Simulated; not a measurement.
# H8N2Si2Zn: single points with varied inputs, part 2 of 2

Gaussian basis; the settings change from run to run. The steps go on from the part before.

## (6) wB97M-V/def2-TZVPP

Set apart from the defaults: unrestricted orbitals, atoms shaken by 0.08 Å, high accuracy, the search for lower states set to off.

Contents of in.yaml:

```yaml
crystal:
  periodic: [false, false, false]
  atoms:
    - {symbol: N, position_ang: [-0.098216, 1.911711, -2.606368]}
    - {symbol: Zn, position_ang: [-0.003086, 0.775161, -1.100870]}
    - {symbol: N, position_ang: [0.032716, -0.182199, 0.387796]}
    - {symbol: Si, position_ang: [0.616117, -1.889887, -0.076641]}
    - {symbol: Si, position_ang: [-0.494601, 0.330618, 1.726481]}
    - {symbol: H, position_ang: [0.444185, 2.716587, -2.450564]}
    - {symbol: H, position_ang: [-1.159129, 2.219411, -2.835813]}
    - {symbol: H, position_ang: [1.736505, -2.216037, 0.796850]}
    - {symbol: H, position_ang: [0.957254, -1.937275, -1.485165]}
    - {symbol: H, position_ang: [-0.172533, -2.835999, 0.324418]}
    - {symbol: H, position_ang: [0.711175, 0.272157, 2.932809]}
    - {symbol: H, position_ang: [-1.600777, -0.578606, 2.338636]}
    - {symbol: H, position_ang: [-0.861577, 1.541192, 1.906995]}
basis:
  gaussian: {orbitals: def2-TZVPP}
magnetization: {spin_polarized: true, initial_magnetization: 0}
hamiltonian: {xc: {name: wB97M-V}}
accuracy: high
scf: {lower_state_search: off}
output: {forces: true}
```

Launch:

```sh
$ dft run in.yaml --threads 4 --pin off --events-out ev --progress --plain --max-ram 11315MiB
```

Log, shortened:

```text
Functional definition: wB97M-V
  name "wB97M-V"
  cite "Mardirossian & Head-Gordon, J. Chem. Phys. 144, 214110 (2016) doi:10.1063/1.4952647"
  cite "Becke, J. Chem. Phys. 107, 8554 (1997) doi:10.1063/1.475007"
  cite "Vydrov & Van Voorhis, J. Chem. Phys. 133, 244103 (2010) doi:10.1063/1.3521275"
  # Of w^i u^j: cxij and so on, Table III.
[...]
  gx(w, u) = 1 - cx + cx01*u + cx10*w
  gss(w, u) = css00 + css04*u^4 + css10*w + css20*w^2 + css43*w^4*u^3
  gos(w, u) = cos00 + cos10*w + (cos20 + cos21*u)*w^2 + (cos60 + cos61*u)*w^6
[...]
      + integral(e_c_pw_mod_opposite_spin*gos(b97_w_opposite, b97_u_opposite)) + vv10(b, c)
[...]
5752 factors; integrals over basis functions are off by at most 2.0e-7 eV
674 factors; integrals over basis functions are off by at most 2.2e-9 eV
[...]
Atom 5 at     0.444185     2.716587    -2.450564 Å, force     0.542278     1.362154     0.044413 eV/Å
Atom 6 at    -1.159129     2.219411    -2.835813 Å, force     3.502390    -0.809422     0.799012 eV/Å
Atom 7 at     1.736505    -2.216037     0.796850 Å, force     0.755510     0.221385    -0.101297 eV/Å
Atom 8 at     0.957254    -1.937275    -1.485165 Å, force     0.016714     0.117714    -0.497147 eV/Å
Atom 9 at    -0.172533    -2.835999     0.324418 Å, force    -3.663446    -3.425977     0.986469 eV/Å
Atom 10 at     0.711175     0.272157     2.932809 Å, force    -1.468645    -0.070441    -1.524632 eV/Å
Atom 11 at    -1.600777    -0.578606     2.338636 Å, force     0.600914     0.602946    -0.462819 eV/Å
Atom 12 at    -0.861577     1.541192     1.906995 Å, force    -1.825452     5.558464     0.054039 eV/Å
Dipole moment:    -0.082020     0.019750    -0.524447 e Å
Checks for a lower state left out: stability, starts, cluster_reference, orbital_swaps, neighbouring_geometries, increment
```

Run time: 2.3 min. Hardware: 4 threads of Arm Neoverse V1, shared host; peak memory 3.7 GiB.

Largest force 10.109 eV/Å, dipole 2.55 D, ⟨S²⟩ 0.000.

## (7) B2GP-PLYP/x2c-TZVPPall

Options: multiplicity 3.

Contents of in.yaml:

```yaml
crystal:
  periodic: [false, false, false]
  atoms:
    - {symbol: N, position_ang: [-0.165003, 1.941247, -2.537221]}
    - {symbol: Zn, position_ang: [-0.087594, 0.875766, -1.077887]}
    - {symbol: N, position_ang: [0.040259, -0.299232, 0.319581]}
    - {symbol: Si, position_ang: [0.648184, -1.881689, 0.015690]}
    - {symbol: Si, position_ang: [-0.457208, 0.236689, 1.877762]}
    - {symbol: H, position_ang: [0.437489, 2.752119, -2.544763]}
    - {symbol: H, position_ang: [-1.082744, 2.228198, -2.847007]}
    - {symbol: H, position_ang: [1.880412, -2.168479, 0.804481]}
    - {symbol: H, position_ang: [0.980412, -1.998296, -1.432641]}
    - {symbol: H, position_ang: [-0.347831, -2.937973, 0.354698]}
    - {symbol: H, position_ang: [0.654884, 0.192296, 2.869609]}
    - {symbol: H, position_ang: [-1.571350, -0.587937, 2.426620]}
    - {symbol: H, position_ang: [-0.929891, 1.647310, 1.771080]}
basis:
  gaussian: {orbitals: x2c-TZVPPall}
magnetization: {spin_polarized: true, initial_magnetization: 2}
hamiltonian: {xc: {name: B2GP-PLYP}}
output: {forces: true}
```

Launched as before.

Log, shortened:

```text
Functional definition: B2GP-PLYP
  name "B2GP-PLYP"
  cite "Karton, Tarnopolsky, Lamère, Schatz & Martin, J. Phys. Chem. A 112, 12868 (2008) doi:10.1021/jp801805p"
  cite "Becke, Phys. Rev. A 38, 3098 (1988) doi:10.1103/PhysRevA.38.3098"
  cite "Lee, Yang & Parr, Phys. Rev. B 37, 785 (1988) doi:10.1103/PhysRevB.37.785"
[...]
1928 factors; integrals over basis functions are off by at most 1.1e-3 eV
[...]
mean field -67731.78719791 eV, -2489.0972692690 hartree, gradient 2.3e-6 eV, S^2 2.007158; 5 other end points of the search recorded, 0 dependent functions left out
17 core orbitals not correlated, not the lowest: weight in the atoms' cores, before any rotation towards them, 1.000 or more for the frozen orbitals, at most 0.000 for the correlated occupied ones
reference -67731.78735929 eV, -2489.0972751997 hartree; 24, 22 occupied and 281, 283 virtual orbitals, 1928 factors
[...]
Atom 3 at     0.648184    -1.881689     0.015690 Å, force     0.023097    -0.152891     0.145545 eV/Å
Atom 4 at    -0.457208     0.236689     1.877762 Å, force    -0.046196     0.009181     0.216571 eV/Å
Atom 5 at     0.437489     2.752119    -2.544763 Å, force     0.887509     0.677121    -0.596579 eV/Å
Atom 6 at    -1.082744     2.228198    -2.847007 Å, force    -0.843174     0.080316    -0.940052 eV/Å
Atom 7 at     1.880412    -2.168479     0.804481 Å, force    -0.144269    -0.005006    -0.151255 eV/Å
Atom 8 at     0.980412    -1.998296    -1.432641 Å, force    -0.032001     0.014202     0.137343 eV/Å
Atom 9 at    -0.347831    -2.937973     0.354698 Å, force     0.159948     0.099462    -0.088945 eV/Å
Atom 10 at     0.654884     0.192296     2.869609 Å, force    -0.161522     0.022883    -0.113285 eV/Å
Atom 11 at    -1.571350    -0.587937     2.426620 Å, force     0.141390     0.129828    -0.053274 eV/Å
Atom 12 at    -0.929891     1.647310     1.771080 Å, force     0.056391    -0.173123     0.020206 eV/Å
Dipole moment:    -0.056497     0.633643    -0.814826 e Å
```

It took 96 s on 4 threads of Arm Neoverse V1, shared host; peak memory 1.8 GiB.

Largest force 2.762 eV/Å, dipole 4.97 D, ⟨S²⟩ 2.007.

## (8) wB97X-V/pcseg-2

This run has coordinates scaled by 1.12, a grid of angular degree 47.

Contents of in.yaml:

```yaml
crystal:
  periodic: [false, false, false]
  atoms:
    - {symbol: N, position_ang: [-0.184804, 2.174196, -2.841687]}
    - {symbol: Zn, position_ang: [-0.098105, 0.980858, -1.207234]}
    - {symbol: N, position_ang: [0.045090, -0.335139, 0.357930]}
    - {symbol: Si, position_ang: [0.725966, -2.107491, 0.017573]}
    - {symbol: Si, position_ang: [-0.512073, 0.265091, 2.103094]}
    - {symbol: H, position_ang: [0.489988, 3.082374, -2.850135]}
    - {symbol: H, position_ang: [-1.212673, 2.495582, -3.188648]}
    - {symbol: H, position_ang: [2.106062, -2.428696, 0.901018]}
    - {symbol: H, position_ang: [1.098062, -2.238092, -1.604558]}
    - {symbol: H, position_ang: [-0.389570, -3.290529, 0.397261]}
    - {symbol: H, position_ang: [0.733470, 0.215372, 3.213962]}
    - {symbol: H, position_ang: [-1.759912, -0.658490, 2.717814]}
    - {symbol: H, position_ang: [-1.041478, 1.844987, 1.983610]}
basis:
  gaussian: {orbitals: pcseg-2, final_grid: {core_spheres: 20, valence_spheres: 16, degree: 47}}
hamiltonian: {xc: {name: wB97X-V}}
```

Launched as before.

Log, shortened:

```text
Functional definition: wB97X-V
  name "wB97X-V"
  cite "Mardirossian & Head-Gordon, Phys. Chem. Chem. Phys. 16, 9904 (2014) doi:10.1039/C3CP54374A"
  cite "Becke, J. Chem. Phys. 107, 8554 (1997) doi:10.1063/1.475007"
  cite "Vydrov & Van Voorhis, J. Chem. Phys. 133, 244103 (2010) doi:10.1063/1.3521275"
[...]
      + integral(e_c_pw_opposite_spin*poly(b97_u_opposite, cos0, cos1)) + vv10(b, c)
1722 factors; their error is unknown
368 factors; integrals over basis functions are off by at most 1.2e-5 eV
[...]
mean field -67278.61863758 eV, -2472.4436318455 hartree, gradient 5.7e-5 eV, S^2 0.000000; 0 other end points of the search recorded, 0 dependent functions left out
reference -67278.61863398 eV, -2472.4436317132 hartree; 40, 40 occupied and 256, 256 virtual orbitals, 1722 factors
Total energy: -67278.61863398 eV, -2472.4436317132 hartree
```

Wall time 11 s (4 threads of Arm Neoverse V1, shared host); peak memory 0.88 GiB.

## (9) wB97X-V/cc-pVTZ

Set apart from the defaults: a point charge of 1.00 e beside it, the search for lower states set to full.

Contents of in.yaml:

```yaml
crystal:
  periodic: [false, false, false]
  atoms:
    - {symbol: N, position_ang: [-0.165003, 1.941247, -2.537221]}
    - {symbol: Zn, position_ang: [-0.087594, 0.875766, -1.077887]}
    - {symbol: N, position_ang: [0.040259, -0.299232, 0.319581]}
    - {symbol: Si, position_ang: [0.648184, -1.881689, 0.015690]}
    - {symbol: Si, position_ang: [-0.457208, 0.236689, 1.877762]}
    - {symbol: H, position_ang: [0.437489, 2.752119, -2.544763]}
    - {symbol: H, position_ang: [-1.082744, 2.228198, -2.847007]}
    - {symbol: H, position_ang: [1.880412, -2.168479, 0.804481]}
    - {symbol: H, position_ang: [0.980412, -1.998296, -1.432641]}
    - {symbol: H, position_ang: [-0.347831, -2.937973, 0.354698]}
    - {symbol: H, position_ang: [0.654884, 0.192296, 2.869609]}
    - {symbol: H, position_ang: [-1.571350, -0.587937, 2.426620]}
    - {symbol: H, position_ang: [-0.929891, 1.647310, 1.771080]}
basis:
  gaussian: {orbitals: cc-pVTZ, point_charges: [{charge: 1.00, position_ang: [5.167, 0.776, -0.459]}]}
hamiltonian: {xc: {name: wB97X-V}}
scf: {lower_state_search: full}
output: {forces: true}
```

The command is unchanged.

Log, shortened:

```text
Functional definition: wB97X-V
  name "wB97X-V"
  cite "Mardirossian & Head-Gordon, Phys. Chem. Chem. Phys. 16, 9904 (2014) doi:10.1039/C3CP54374A"
  cite "Becke, J. Chem. Phys. 107, 8554 (1997) doi:10.1063/1.475007"
  cite "Vydrov & Van Voorhis, J. Chem. Phys. 133, 244103 (2010) doi:10.1063/1.3521275"
[...]
      + integral(e_c_pw_opposite_spin*poly(b97_u_opposite, cos0, cos1)) + vv10(b, c)
1982 factors; their error is unknown
383 factors; integrals over basis functions are off by at most 1.3e-5 eV
[...]
mean field -67282.08190848 eV, -2472.5709047036 hartree, gradient 8.6e-6 eV, S^2 0.000000; 2 other end points of the search recorded, 0 dependent functions left out
[...]
reference -67282.08190558 eV, -2472.5709045970 hartree; 40, 40 occupied and 268, 268 virtual orbitals, 1982 factors
Total energy: -67282.08190558 eV, -2472.5709045970 hartree
[...]
Atom 3 at     0.648184    -1.881689     0.015690 Å, force    -0.348272    -0.362171    -0.027035 eV/Å
Atom 4 at    -0.457208     0.236689     1.877762 Å, force    -0.399878     0.112635     0.495519 eV/Å
Atom 5 at     0.437489     2.752119    -2.544763 Å, force    -0.065855     0.068742    -0.079749 eV/Å
Atom 6 at    -1.082744     2.228198    -2.847007 Å, force    -0.014125    -0.007268    -0.054093 eV/Å
Atom 7 at     1.880412    -2.168479     0.804481 Å, force     0.163491     0.041248     0.021245 eV/Å
Atom 8 at     0.980412    -1.998296    -1.432641 Å, force     0.100806     0.035577    -0.041062 eV/Å
Atom 9 at    -0.347831    -2.937973     0.354698 Å, force     0.098486     0.028003     0.001981 eV/Å
Atom 10 at     0.654884     0.192296     2.869609 Å, force     0.094436     0.000828    -0.020737 eV/Å
Atom 11 at    -1.571350    -0.587937     2.426620 Å, force     0.066789    -0.000023    -0.037202 eV/Å
Atom 12 at    -0.929891     1.647310     1.771080 Å, force     0.053438     0.012505    -0.032335 eV/Å
Dipole moment:    -0.389138     0.280992    -0.078040 e Å
```

Wall time 35 s (4 threads of Arm Neoverse V1, shared host); peak memory 1.6 GiB.

Largest force 0.647 eV/Å, dipole 2.34 D.

## (10) All runs side by side

| level | charge | multiplicity | geometry | functions | energy (eV) | time |
| --- | --- | --- | --- | --- | --- | --- |
| r2SCANh/6-31G* | 0 | 1 | relaxed | 120 | -67272.948 | 3.6 s |
| wB97X/6-31G* | 0 | 3 | relaxed | 120 | -67272.064 | 29 s |
| wB97/x2c-TZVPPall | 0 | 1 | relaxed | 322 | -67777.009 | 5.5 s |
| revPBE/cc-pVTZ | 0 | 1 | relaxed | 308 | -67283.119 | 29 s |
| wB97M-V/def2-TZVPP | 0 | 1 | shaken | 322 | -67280.888 | 2.3 min |
| B2GP-PLYP/x2c-TZVPPall | 0 | 3 | relaxed | 322 | -67748.459 | 96 s |
| wB97X-V/pcseg-2 | 0 | 1 | scaled | 296 | -67278.619 | 11 s |
| wB97X-V/cc-pVTZ | 0 | 1 | relaxed, point charge | 308 | -67282.082 | 35 s |

## (11) Outcome

This closing draws on all 2 parts.

```
                                         quantity                        value
                                             runs                            8
                                         quickest        r2SCANh/6-31G*, 3.6 s
                                          slowest  wB97M-V/def2-TZVPP, 2.3 min
spread of total energies, same state and geometry                     504.1 eV
```

wB97M-V/def2-TZVPP took 38 times as long as r2SCANh/6-31G*. The jobs differ in tasks and options as well as level. Total energies at one charge and spin differ by 504 eV between levels, so only differences within one level mean anything. Some of these runs are scalar-relativistic and others not, which shifts the totals of all-electron atoms past neon by several eV an atom and more; core potentials, where a basis has them, take the core out of the total altogether. At the PBE0-D4/def2-TZVP geometry and in the same state, the sound runs without point charges leave forces up to 0.45 eV/Å (wB97/x2c-TZVPPall), against 10.1 eV/Å where the atoms were moved.
